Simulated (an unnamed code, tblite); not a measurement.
**[FeH6]4-: rung by rung**

Aim: run the singlet of [FeH6]4- at one geometry on many levels, and compare frontier levels, spin and run time.

Program: unnamed code, Gaussian basis. Level of theory: as each input shows. These are calculated values, not measurements.

Plan: GFN1-xTB, PBE-D4/def2-TZVPD, r2SCAN-D4/def2-TZVPD, r2SCANh-D4/def2-TZVPD, HSE06-D4/def2-TZVPD, ωB97X-V/def2-TZVPD, PBE-QIDH/def2-TZVPD, r2SCAN0-D4/def2-TZVPD, PBE-D4/def2-SVPD, PBE0-D4/def2-SVPD, HF/STO-3G, HF/6-31G, B3LYP-D4/6-31G, CCSD(T)/def2-TZVPPD, MP2/def2-TZVPD, RPA/def2-TZVPD.

2 further runs of the same task are left out: 2 that didn't finish. Runs told in other sessions of the task aren't counted.

## Step 1: The structure

The geometry is that of the singlet, from an earlier relaxation (PBE-D4/def2-TZVPD).

7 atoms, charge -4, spin multiplicity 1.

Bond lengths: Fe1–H2 1.453 Å, Fe1–H3 1.483 Å, Fe1–H4 1.483 Å, Fe1–H5 1.453 Å, Fe1–H6 1.453 Å, Fe1–H7 1.483 Å. Angles: H2–Fe1–H3 128.0°, H2–Fe1–H4 127.9°, H2–Fe1–H5 71.0°, H2–Fe1–H6 70.6°, H2–Fe1–H7 72.7°, H3–Fe1–H4 103.7°, H3–Fe1–H5 72.6°, H3–Fe1–H6 128.0°, H3–Fe1–H7 103.5°, H4–Fe1–H5 127.8°, H4–Fe1–H6 72.8°, H4–Fe1–H7 104.1°, H5–Fe1–H6 70.9°, H5–Fe1–H7 127.8°, H6–Fe1–H7 128.0°.

Coordinates:

| atom | x (Å) | y (Å) | z (Å) |
| --- | --- | --- | --- |
| Fe1 | 0.1292 | -0.1037 | -0.1069 |
| H2 | -0.6258 | -0.2623 | 1.1247 |
| H3 | -0.3132 | -0.3927 | -1.4929 |
| H4 | 1.4514 | 0.5431 | -0.2881 |
| H5 | -1.1846 | 0.4936 | -0.2768 |
| H6 | 0.0884 | 1.1653 | 0.6000 |
| H7 | 0.4546 | -1.4433 | 0.4401 |

Formally the metal is d6. No spin-orbit coupling is included. The ion is computed in the gas phase, without counter-ions or solvent.

PBE0-D4/def2-TZVPD was run before; its log isn't repeated, and its numbers join the tables.

## Step 2: GFN1-xTB

Tight binding, by tblite at 300 K electronic temperature and without a spin-polarisation term:

```python
tblite.interface.Calculator('GFN1-xTB', numbers, positions, charge=-4, uhf=0).singlepoint()
```

Energy -143.4810 eV, HOMO 22.70 eV, LUMO 26.08 eV.

## Step 3: PBE-D4/def2-TZVPD

start.molden holds the orbitals of an earlier run on this state, given as this run's starting guess.

Input file in.yaml:

```yaml
crystal:
  periodic: [false, false, false]
  atoms:
    - {symbol: Fe, position_ang: [0.129168, -0.103739, -0.106910]}
    - {symbol: H, position_ang: [-0.625789, -0.262336, 1.124691]}
    - {symbol: H, position_ang: [-0.313176, -0.392684, -1.492893]}
    - {symbol: H, position_ang: [1.451363, 0.543119, -0.288098]}
    - {symbol: H, position_ang: [-1.184569, 0.493640, -0.276828]}
    - {symbol: H, position_ang: [0.088445, 1.165302, 0.599974]}
    - {symbol: H, position_ang: [0.454558, -1.443312, 0.440074]}
basis:
  gaussian: {orbitals: def2-TZVPD, initial_orbitals: start.molden}
total_charge: -4
hamiltonian: {xc: pbe, dispersion: d4}
scf: {omitted_lower_state_checks: [starts]}
output: {orbitals: {seedname: orbitals}}
```

The run is started by

```
> dft run in.yaml --threads 4 --pin off --events-out ev --progress --plain --max-ram 3916MiB
```

Log:

```text
Functional definition: PBE
  name "PBE"
  cite "Perdew, Burke & Ernzerhof, Phys. Rev. Lett. 77, 3865 (1996) doi:10.1103/PhysRevLett.77.3865"
  parent pbe
  parameter kappa = 0.804
  parameter beta = 0.06672455060314922
  exchange = pbe_x(kappa = kappa, mu = beta*pi^2/3)
  correlation = pbe_c(beta = beta)
these checks for a lower state are left out or cut short: starts
768 factors; their error is unknown
mean field evaluation 1: about -34453.6003 eV, gradient 8.0e0 eV
mean field evaluation 2: about -34453.7111 eV, gradient 4.9e-1 eV
mean field evaluation 4: about -34453.6838 eV, gradient 1.4e-1 eV
mean field evaluation 8: about -34453.6841 eV, gradient 2.4e-5 eV
mean field -34453.68412357 eV, -1266.1495379954 hartree, gradient 2.4e-5 eV, S^2 0.000000; 0 other end points of the search recorded, 0 dependent functions left out
reference -34453.68414932 eV, -1266.1495389415 hartree; 18, 18 occupied and 84, 84 virtual orbitals, 768 factors
Total energy: -34457.39216520 eV, -1266.2858060117 hartree
Checks for a lower state left out: starts
```

It took 0.95 s on 4 threads of Arm Neoverse V2, shared host.

Report: HOMO 11.97 eV, LUMO 13.02 eV. Doubts: highest occupied level lies above zero.

## Step 4: r2SCAN-D4/def2-TZVPD

Changes to in.yaml since step 3:

```diff
@@ -13,3 +13,3 @@
 total_charge: -4
-hamiltonian: {xc: pbe, dispersion: d4}
+hamiltonian: {xc: r2scan, dispersion: d4}
 scf: {omitted_lower_state_checks: [starts]}
```

Same command.

Log:

```text
Functional definition: r2SCAN
  name "r2SCAN"
  cite "Furness, Kaplan, Ning, Perdew & Sun, J. Phys. Chem. Lett. 11, 8208 (2020) doi:10.1021/acs.jpclett.0c02405"
  cite "Furness, Kaplan, Ning, Perdew & Sun, J. Phys. Chem. Lett. 11, 9248 (2020) doi:10.1021/acs.jpclett.0c03077"
  parent r2scan
  parameter k0 = 0.174
  parameter k1 = 0.065
  parameter a1 = 4.9479
  exchange = r2scan_x(k0 = k0, k1 = k1, a1 = a1)
  correlation = r2scan_c
these checks for a lower state are left out or cut short: starts
768 factors; their error is unknown
mean field evaluation 1: about -34458.6418 eV, gradient 5.3e0 eV
mean field evaluation 2: about -34458.7082 eV, gradient 3.3e-1 eV
mean field evaluation 4: about -34458.6830 eV, gradient 1.3e-1 eV
mean field evaluation 8: about -34458.6832 eV, gradient 1.5e-5 eV
mean field -34458.68315285 eV, -1266.3332489329 hartree, gradient 1.5e-5 eV, S^2 0.000000; 0 other end points of the search recorded, 0 dependent functions left out
reference -34458.68316035 eV, -1266.3332492086 hartree; 18, 18 occupied and 84, 84 virtual orbitals, 768 factors
Total energy: -34459.65695865 eV, -1266.3690356358 hartree
Checks for a lower state left out: starts
```

Run time: 1.9 s. Hardware: 4 threads of Arm Neoverse V2, shared host.

From the report: HOMO 12.05 eV, LUMO 13.19 eV. Doubts: highest occupied level lies above zero.

## Step 5: r2SCANh-D4/def2-TZVPD

Changes to in.yaml since step 4:

```diff
@@ -13,3 +13,3 @@
 total_charge: -4
-hamiltonian: {xc: r2scan, dispersion: d4}
+hamiltonian: {xc: {name: r2SCANh}, dispersion: d4}
 scf: {omitted_lower_state_checks: [starts]}
```

Launched as before.

Log:

```text
Functional definition: r2SCANh
  name "r2SCANh"
  cite "Bursch, Neugebauer, Ehlert & Grimme, J. Chem. Phys. 156, 134105 (2022) doi:10.1063/5.0086040"
  cite "Furness, Kaplan, Ning, Perdew & Sun, J. Phys. Chem. Lett. 11, 8208 (2020) doi:10.1021/acs.jpclett.0c02405"
  cite "Furness, Kaplan, Ning, Perdew & Sun, J. Phys. Chem. Lett. 11, 9248 (2020) doi:10.1021/acs.jpclett.0c03077"
  parent r2scan
  parameter a = 0.1
  parameter k0 = 0.174
  parameter k1 = 0.065
  parameter a1 = 4.9479
  exchange = (1 - a)*r2scan_x(k0 = k0, k1 = k1, a1 = a1) + a*exact_x
  correlation = r2scan_c
these checks for a lower state are left out or cut short: starts
788 factors; their error is unknown
mean field evaluation 1: about -34457.0714 eV, gradient 3.8e0 eV
mean field evaluation 2: about -34457.0951 eV, gradient 9.4e-2 eV
mean field evaluation 4: about -34457.1271 eV, gradient 4.6e-3 eV
mean field -34457.12713429 eV, -1266.2760663056 hartree, gradient 2.9e-5 eV, S^2 0.000000; 0 other end points of the search recorded, 0 dependent functions left out
reference -34457.12714124 eV, -1266.2760665610 hartree; 18, 18 occupied and 84, 84 virtual orbitals, 788 factors
Total energy: -34458.10732412 eV, -1266.3120876173 hartree
Checks for a lower state left out: starts
```

Wall time 1.8 s (4 threads of Arm Neoverse V2, shared host).

HOMO 11.92 eV, LUMO 13.42 eV. Doubts: highest occupied level lies above zero.

## Step 6: HSE06-D4/def2-TZVPD

Changes to in.yaml since step 5:

```diff
@@ -13,3 +13,3 @@
 total_charge: -4
-hamiltonian: {xc: {name: r2SCANh}, dispersion: d4}
+hamiltonian: {xc: hse06, dispersion: d4}
 scf: {omitted_lower_state_checks: [starts]}
```

The command is unchanged.

Log:

```text
Functional definition: HSE06
  name "HSE06"
  cite "Heyd, Scuseria & Ernzerhof, J. Chem. Phys. 118, 8207 (2003) doi:10.1063/1.1564060"
  cite "Krukau, Vydrov, Izmaylov & Scuseria, J. Chem. Phys. 125, 224106 (2006) doi:10.1063/1.2404663"
  cite "Heyd & Scuseria, J. Chem. Phys. 120, 7274 (2004) doi:10.1063/1.1668634"
  cite "Ernzerhof & Perdew, J. Chem. Phys. 109, 3313 (1998) doi:10.1063/1.476928"
  cite "Perdew, Burke & Ernzerhof, Phys. Rev. Lett. 77, 3865 (1996) doi:10.1103/PhysRevLett.77.3865"
  parent pbe
  parameter a = 0.25
  parameter omega = 0.11/bohr
  # The whole range is PBE's own exchange, as in plane waves. The composition of these papers is wPBEh.
  exchange = pbe_x - a*pbe_x_sr(omega) + a*exact_x_sr(omega)
  correlation = pbe_c
these checks for a lower state are left out or cut short: starts
848 factors; their error is unknown
135 factors; integrals over basis functions are off by at most 4.8e-7 eV
mean field evaluation 1: about -34450.6462 eV, gradient 3.4e-1 eV
mean field evaluation 2: about -34450.6477 eV, gradient 4.5e-3 eV
mean field evaluation 4: about -34450.7619 eV, gradient 3.2e-3 eV
mean field -34450.76184580 eV, -1266.0421462680 hartree, gradient 3.6e-5 eV, S^2 0.000000; 0 other end points of the search recorded, 0 dependent functions left out
reference -34450.76187108 eV, -1266.0421471971 hartree; 18, 18 occupied and 84, 84 virtual orbitals, 848 factors
Total energy: -34453.50330617 eV, -1266.1428930783 hartree
Checks for a lower state left out: starts
```

It took 1.2 s on 4 threads of Arm Neoverse V2, shared host.

HOMO 11.97 eV, LUMO 13.24 eV. Doubts: highest occupied level lies above zero.

## Step 7: ωB97X-V/def2-TZVPD

Changes to in.yaml since step 6:

```diff
@@ -13,3 +13,3 @@
 total_charge: -4
-hamiltonian: {xc: hse06, dispersion: d4}
+hamiltonian: {xc: {name: wB97X-V}}
 scf: {omitted_lower_state_checks: [starts]}
```

Launched as before.

Log:

```text
Functional definition: wB97X-V
  name "wB97X-V"
  cite "Mardirossian & Head-Gordon, Phys. Chem. Chem. Phys. 16, 9904 (2014) doi:10.1039/C3CP54374A"
  cite "Becke, J. Chem. Phys. 107, 8554 (1997) doi:10.1063/1.475007"
  cite "Vydrov & Van Voorhis, J. Chem. Phys. 133, 244103 (2010) doi:10.1063/1.3521275"
  parameter omega = 0.3/bohr
  parameter cx = 0.167
  parameter cx1 = 0.603
  parameter cx2 = 1.194
  parameter css0 = 0.556
  parameter css1 = -0.257
  parameter cos0 = 1.219
  parameter cos1 = -1.850
  parameter b = 6.0
  parameter c = 0.01
  exchange = spin_sum(e_x_unif_sr(omega)*poly(b97_u_x, 1 - cx, cx1, cx2)) + cx*exact_x_sr(omega) + exact_x_lr(omega)
  correlation = spin_sum(e_c_pw_same_spin*poly(b97_u_same, css0, css1))
      + integral(e_c_pw_opposite_spin*poly(b97_u_opposite, cos0, cos1)) + vv10(b, c)
these checks for a lower state are left out or cut short: starts
820 factors; their error is unknown
294 factors; integrals over basis functions are off by at most 4.6e-6 eV
mean field evaluation 1: about -34451.6872 eV, gradient 3.2e0 eV
mean field evaluation 2: about -34451.8182 eV, gradient 9.3e-1 eV
mean field evaluation 4: about -34451.9152 eV, gradient 1.2e-1 eV
mean field evaluation 8: about -34451.9153 eV, gradient 2.9e-5 eV
mean field evaluation 16: about -34451.9153 eV, gradient 4.2e-4 eV
mean field -34451.91531986 eV, -1266.0845356580 hartree, gradient 1.2e-5 eV, S^2 0.000000; 0 other end points of the search recorded, 0 dependent functions left out
reference -34451.91531859 eV, -1266.0845356114 hartree; 18, 18 occupied and 84, 84 virtual orbitals, 820 factors
Total energy: -34451.91531859 eV, -1266.0845356114 hartree
Checks for a lower state left out: starts
```

It took 10 s on 4 threads of Arm Neoverse V2, shared host.

From the report: HOMO 10.85 eV, LUMO 15.19 eV. Doubts: highest occupied level lies above zero.

## Step 8: PBE-QIDH/def2-TZVPD

Changes to in.yaml since step 7:

```diff
@@ -13,4 +13,3 @@
 total_charge: -4
-hamiltonian: {xc: {name: wB97X-V}}
+hamiltonian: {xc: {name: PBE-QIDH}}
 scf: {omitted_lower_state_checks: [starts]}
-output: {orbitals: {seedname: orbitals}}
```

Launched as before.

Log:

```text
Functional definition: PBE-QIDH
  name "PBE-QIDH"
  cite "Brémond, Sancho-García, Pérez-Jiménez & Adamo, J. Chem. Phys. 141, 031101 (2014) doi:10.1063/1.4890314"
  cite "Perdew, Burke & Ernzerhof, Phys. Rev. Lett. 77, 3865 (1996) doi:10.1103/PhysRevLett.77.3865"
  parameter a = 3^(-1/3)
  parameter c = 1/3
  exchange = (1 - a)*pbe_x + a*exact_x
  correlation = (1 - c)*pbe_c + c*(mp2_os + mp2_ss)
these checks for a lower state are left out or cut short: starts
904 factors; integrals over basis functions are off by at most 4.5e-4 eV
mean field evaluation 1: about -34433.0333 eV, gradient 1.4e1 eV
mean field evaluation 2: about -34433.3760 eV, gradient 1.1e1 eV
mean field evaluation 4: about -34434.2155 eV, gradient 3.1e0 eV
mean field evaluation 8: about -34434.5058 eV, gradient 2.8e-2 eV
mean field evaluation 16: about -34434.5065 eV, gradient 3.8e-3 eV
mean field -34434.50646108 eV, -1265.4447718978 hartree, gradient 6.6e-8 eV, S^2 0.000000; 0 other end points of the search recorded, 0 dependent functions left out; unrestricted orbitals would lower it
5 core orbitals not correlated: weight in the atoms' cores, before any rotation towards them, 1.000 or more for the frozen orbitals, at most 0.000 for the correlated occupied ones
reference -34434.50646926 eV, -1265.4447721984 hartree; 13, 13 occupied and 84, 84 virtual orbitals, 904 factors
second order -33.63296804 eV of doubles, -0.00000000 eV of singles
Total energy: -34445.71745860 eV, -1265.8567684578 hartree
Checks for a lower state left out: starts
```

It took 6.5 s on 4 threads of Arm Neoverse V2, shared host.

 Doubts: restricted state is unstable towards broken spin symmetry.

## Step 9: r2SCAN0-D4/def2-TZVPD

Changes to in.yaml since step 8:

```diff
@@ -13,3 +13,4 @@
 total_charge: -4
-hamiltonian: {xc: {name: PBE-QIDH}}
+hamiltonian: {xc: {name: r2SCAN0}, dispersion: d4}
 scf: {omitted_lower_state_checks: [starts]}
+output: {orbitals: {seedname: orbitals}}
```

Same command.

Log:

```text
Functional definition: r2SCAN0
  name "r2SCAN0"
  cite "Bursch, Neugebauer, Ehlert & Grimme, J. Chem. Phys. 156, 134105 (2022) doi:10.1063/5.0086040"
  cite "Furness, Kaplan, Ning, Perdew & Sun, J. Phys. Chem. Lett. 11, 8208 (2020) doi:10.1021/acs.jpclett.0c02405"
  cite "Furness, Kaplan, Ning, Perdew & Sun, J. Phys. Chem. Lett. 11, 9248 (2020) doi:10.1021/acs.jpclett.0c03077"
  parent r2scan
  parameter a = 0.25
  parameter k0 = 0.174
  parameter k1 = 0.065
  parameter a1 = 4.9479
  exchange = (1 - a)*r2scan_x(k0 = k0, k1 = k1, a1 = a1) + a*exact_x
  correlation = r2scan_c
these checks for a lower state are left out or cut short: starts
848 factors; their error is unknown
mean field evaluation 1: about -34454.7158 eV, gradient 4.4e0 eV
mean field evaluation 2: about -34454.7317 eV, gradient 6.2e-2 eV
mean field evaluation 4: about -34454.8498 eV, gradient 1.0e-3 eV
mean field -34454.84984584 eV, -1266.1923774987 hartree, gradient 2.6e-5 eV, S^2 0.000000; 0 other end points of the search recorded, 0 dependent functions left out
reference -34454.84985197 eV, -1266.1923777240 hartree; 18, 18 occupied and 84, 84 virtual orbitals, 848 factors
Total energy: -34455.91297581 eV, -1266.2314468042 hartree
Checks for a lower state left out: starts
```

It took 2.1 s on 4 threads of Arm Neoverse V2, shared host.

Report: HOMO 11.76 eV, LUMO 13.72 eV. Doubts: highest occupied level lies above zero.

## Step 10: PBE-D4/def2-SVPD

Changes to in.yaml since step 9:

```diff
@@ -11,5 +11,5 @@
 basis:
-  gaussian: {orbitals: def2-TZVPD, initial_orbitals: start.molden}
+  gaussian: {orbitals: def2-SVPD, initial_orbitals: start.molden}
 total_charge: -4
-hamiltonian: {xc: {name: r2SCAN0}, dispersion: d4}
+hamiltonian: {xc: pbe, dispersion: d4}
 scf: {omitted_lower_state_checks: [starts]}
```

The command is unchanged.

Log:

```text
Functional definition: PBE
  name "PBE"
  cite "Perdew, Burke & Ernzerhof, Phys. Rev. Lett. 77, 3865 (1996) doi:10.1103/PhysRevLett.77.3865"
  parent pbe
  parameter kappa = 0.804
  parameter beta = 0.06672455060314922
  exchange = pbe_x(kappa = kappa, mu = beta*pi^2/3)
  correlation = pbe_c(beta = beta)
these checks for a lower state are left out or cut short: starts
768 factors; their error is unknown
mean field evaluation 1: about -34446.8261 eV, gradient 1.1e1 eV
mean field evaluation 2: about -34447.3303 eV, gradient 1.1e0 eV
mean field evaluation 4: about -34447.3235 eV, gradient 2.3e-1 eV
mean field evaluation 8: about -34447.3238 eV, gradient 2.6e-5 eV
a density is far from that of the atoms, so the factors are made again for it
869 factors; integrals over basis functions are off by at most 5.6e-4 eV
mean field -34447.32353120 eV, -1265.9157905373 hartree, gradient 2.0e-5 eV, S^2 0.000000; 0 other end points of the search recorded, 0 dependent functions left out
reference -34447.32355915 eV, -1265.9157915641 hartree; 18, 18 occupied and 64, 64 virtual orbitals, 869 factors
Total energy: -34451.03157503 eV, -1266.0520586343 hartree
Checks for a lower state left out: starts
```

Wall time 1.2 s (4 threads of Arm Neoverse V2, shared host).

Report: HOMO 13.06 eV, LUMO 13.76 eV. Doubts: highest occupied level lies above zero.

## Step 11: PBE0-D4/def2-SVPD

Changes to in.yaml since step 10:

```diff
@@ -13,3 +13,3 @@
 total_charge: -4
-hamiltonian: {xc: pbe, dispersion: d4}
+hamiltonian: {xc: pbe0, dispersion: d4}
 scf: {omitted_lower_state_checks: [starts]}
```

Same command.

Log:

```text
Functional definition: PBE0
  name "PBE0"
  cite "Adamo & Barone, J. Chem. Phys. 110, 6158 (1999) doi:10.1063/1.478522"
  cite "Perdew, Burke & Ernzerhof, Phys. Rev. Lett. 77, 3865 (1996) doi:10.1103/PhysRevLett.77.3865"
  parent pbe
  parameter a = 0.25
  parameter kappa = 0.804
  parameter beta = 0.06672455060314922
  exchange = (1 - a)*pbe_x(kappa = kappa, mu = beta*pi^2/3) + a*exact_x
  correlation = pbe_c(beta = beta)
these checks for a lower state are left out or cut short: starts
836 factors; their error is unknown
mean field evaluation 1: about -34444.0119 eV, gradient 1.0e1 eV
mean field evaluation 2: about -34444.5501 eV, gradient 1.0e0 eV
mean field evaluation 4: about -34444.7565 eV, gradient 2.1e-1 eV
mean field evaluation 8: about -34444.7568 eV, gradient 5.7e-3 eV
a density is far from that of the atoms, so the factors are made again for it
865 factors; integrals over basis functions are off by at most 5.6e-4 eV
mean field -34444.75749040 eV, -1265.8214902772 hartree, gradient 2.1e-5 eV, S^2 0.000000; 0 other end points of the search recorded, 0 dependent functions left out
reference -34444.75751154 eV, -1265.8214910540 hartree; 18, 18 occupied and 64, 64 virtual orbitals, 865 factors
Total energy: -34447.79284573 eV, -1265.9330375280 hartree
Checks for a lower state left out: starts
```

It took 1.9 s on 4 threads of Arm Neoverse V2, shared host.

HOMO 12.69 eV, LUMO 14.27 eV. Doubts: highest occupied level lies above zero.

## Step 12: HF/STO-3G

Changes to in.yaml since step 11:

```diff
@@ -11,5 +11,5 @@
 basis:
-  gaussian: {orbitals: def2-SVPD, initial_orbitals: start.molden}
+  gaussian: {orbitals: STO-3G}
 total_charge: -4
-hamiltonian: {xc: pbe0, dispersion: d4}
+hamiltonian: {xc: hf}
 scf: {omitted_lower_state_checks: [starts]}
```

The command is unchanged.

Log:

```text
Functional definition: HF
  name "HF"
  cite "Fock, Z. Phys. 61, 126 (1930) doi:10.1007/BF01340294"
  parent pbe
  exchange = exact_x
  correlation = 0
these checks for a lower state are left out or cut short: starts
336 factors; integrals over basis functions are off by at most 1.4e-3 eV
mean field evaluation 1: about -33803.7180 eV, gradient 1.5e2 eV
mean field evaluation 2: about -33803.2190 eV, gradient 1.5e2 eV
mean field evaluation 4: about -33969.1767 eV, gradient 1.1e2 eV
mean field evaluation 8: about -34000.2609 eV, gradient 6.1e0 eV
a density is far from that of the atoms, so the factors are made again for it
369 factors; integrals over basis functions are off by at most 3.3e-5 eV
mean field evaluation 16: about -33999.9695 eV, gradient 5.5e-1 eV
mean field -34000.41044719 eV, -1249.4920376284 hartree, gradient 2.3e-5 eV, S^2 0.000000; 0 other end points of the search recorded, 0 dependent functions left out
reference -34000.41044719 eV, -1249.4920376284 hartree; 18, 18 occupied and 6, 6 virtual orbitals, 369 factors
Total energy: -34000.41044719 eV, -1249.4920376284 hartree
Checks for a lower state left out: starts
```

It took 0.15 s on 4 threads of Arm Neoverse V2, shared host.

HOMO 30.26 eV, LUMO 48.59 eV. Doubts: highest occupied level lies above zero.

## Step 13: HF/6-31G

Changes to in.yaml since step 12:

```diff
@@ -11,3 +11,3 @@
 basis:
-  gaussian: {orbitals: STO-3G}
+  gaussian: {orbitals: 6-31G}
 total_charge: -4
```

Same command.

Log:

```text
Functional definition: HF
  name "HF"
  cite "Fock, Z. Phys. 61, 126 (1930) doi:10.1007/BF01340294"
  parent pbe
  exchange = exact_x
  correlation = 0
these checks for a lower state are left out or cut short: starts
466 factors; integrals over basis functions are off by at most 3.5e-4 eV
mean field evaluation 1: about -34049.2587 eV, gradient 3.1e2 eV
mean field evaluation 2: about -34046.3486 eV, gradient 3.1e2 eV
mean field evaluation 4: about -34186.3898 eV, gradient 3.5e2 eV
mean field evaluation 8: about -34393.5684 eV, gradient 2.7e1 eV
mean field evaluation 16: about -34397.2672 eV, gradient 1.6e0 eV
mean field evaluation 32: about -34397.2991 eV, gradient 2.8e-5 eV
a density is far from that of the atoms, so the factors are made again for it
534 factors; integrals over basis functions are off by at most 3.4e-5 eV
mean field -34397.30073857 eV, -1264.0774868146 hartree, gradient 4.8e-6 eV, S^2 0.000000; 0 other end points of the search recorded, 0 dependent functions left out
reference -34397.30073857 eV, -1264.0774868146 hartree; 18, 18 occupied and 23, 23 virtual orbitals, 534 factors
Total energy: -34397.30073857 eV, -1264.0774868146 hartree
Checks for a lower state left out: starts
```

It took 0.4 s on 4 threads of Arm Neoverse V2, shared host.

HOMO 15.52 eV, LUMO 19.61 eV. Doubts: highest occupied level lies above zero.

(Continued in part 2 of 2.)
